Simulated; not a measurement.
Crystal: AgB2.

```
Ag B
1.0
     3.00000    0.00000    0.00000
    -1.50000    2.59808    0.00000
     0.00000    0.00000    3.24000
Ag B
1 2
Direct
  0.00000 0.00000 0.00000
  0.66667 0.33333 0.50000
  0.33333 0.66667 0.50000
```

```yaml
Program: an electronic-structure code
Task: relaxation of cell and atoms
Functional: RPBE
Potentials_or_basis: built-in PAW
Cutoff: "420 eV (not typed: the program's choice for these potentials)"
k_mesh: 10 × 10 × 8
Occupations: fermi-dirac, width 0.05 eV
Spin: no spin polarisation
```

At the start: volume 8.42 Å³/atom.

Task: Where does the relaxation end?

Result: It ends after 13 steps and the volume is 11.03 Å³/atom (+31.0 %); space group P6/mmm (No. 191, to 0.05 Å).

The path:
| step | energy change (eV) | largest force (eV/Å) | volume (Å³) |
| --- | --- | --- | --- |
| 1 | 0.0000 | 0.0000 | 25.25 |
| 2 | -0.7183 | 0.0000 | 27.50 |
| 3 | -1.0957 | 0.0000 | 29.38 |
| 4 | -1.2912 | 0.0000 | 30.80 |
| 5 | -1.3885 | 0.0000 | 30.92 |
| 6 | -1.4217 | 0.0000 | 31.94 |
| 7 | -1.4226 | 0.0000 | 32.16 |
| 8 | -1.4226 | 0.0000 | 32.17 |
| 9 | -1.4858 | 0.0000 | 32.17 |
| 10 | -1.5023 | 0.0000 | 32.71 |
| 11 | -1.5053 | 0.0000 | 33.04 |
| 12 | -1.5053 | 0.0000 | 33.08 |
| 13 | -1.5065 | 0.0000 | 33.08 |

Final structure:
```
Ag B
1.0
     3.03824    0.00000    0.00000
    -1.51912    2.63119    0.00000
     0.00000    0.00000    4.13801
Ag B
1 2
Direct
  0.00000 0.00000 0.00000
  0.66667 0.33333 0.50000
  0.33333 0.66667 0.50000
```

Caveat: the volume moved by over 15 %; the plane-wave basis is chosen anew once the cell has moved, so the energies of steps on either side of that aren't comparable; the PAW data sets come from PBE, with cores solved anew for the run's functional, which leaves a small shift of forces and pressure.

The RPBE cell relaxation behind this (3 atoms in its input) took 16 s of wall time on 2 threads of Arm Neoverse V1, with a peak memory of 0.34 GiB. Command: `dft run input.yaml --threads 2 --pin off --max-ram 5632MiB --backend cpu --events-out ev --progress --plain --runs-dir out`. The host was shared, so the time is rough. The program was a development build.
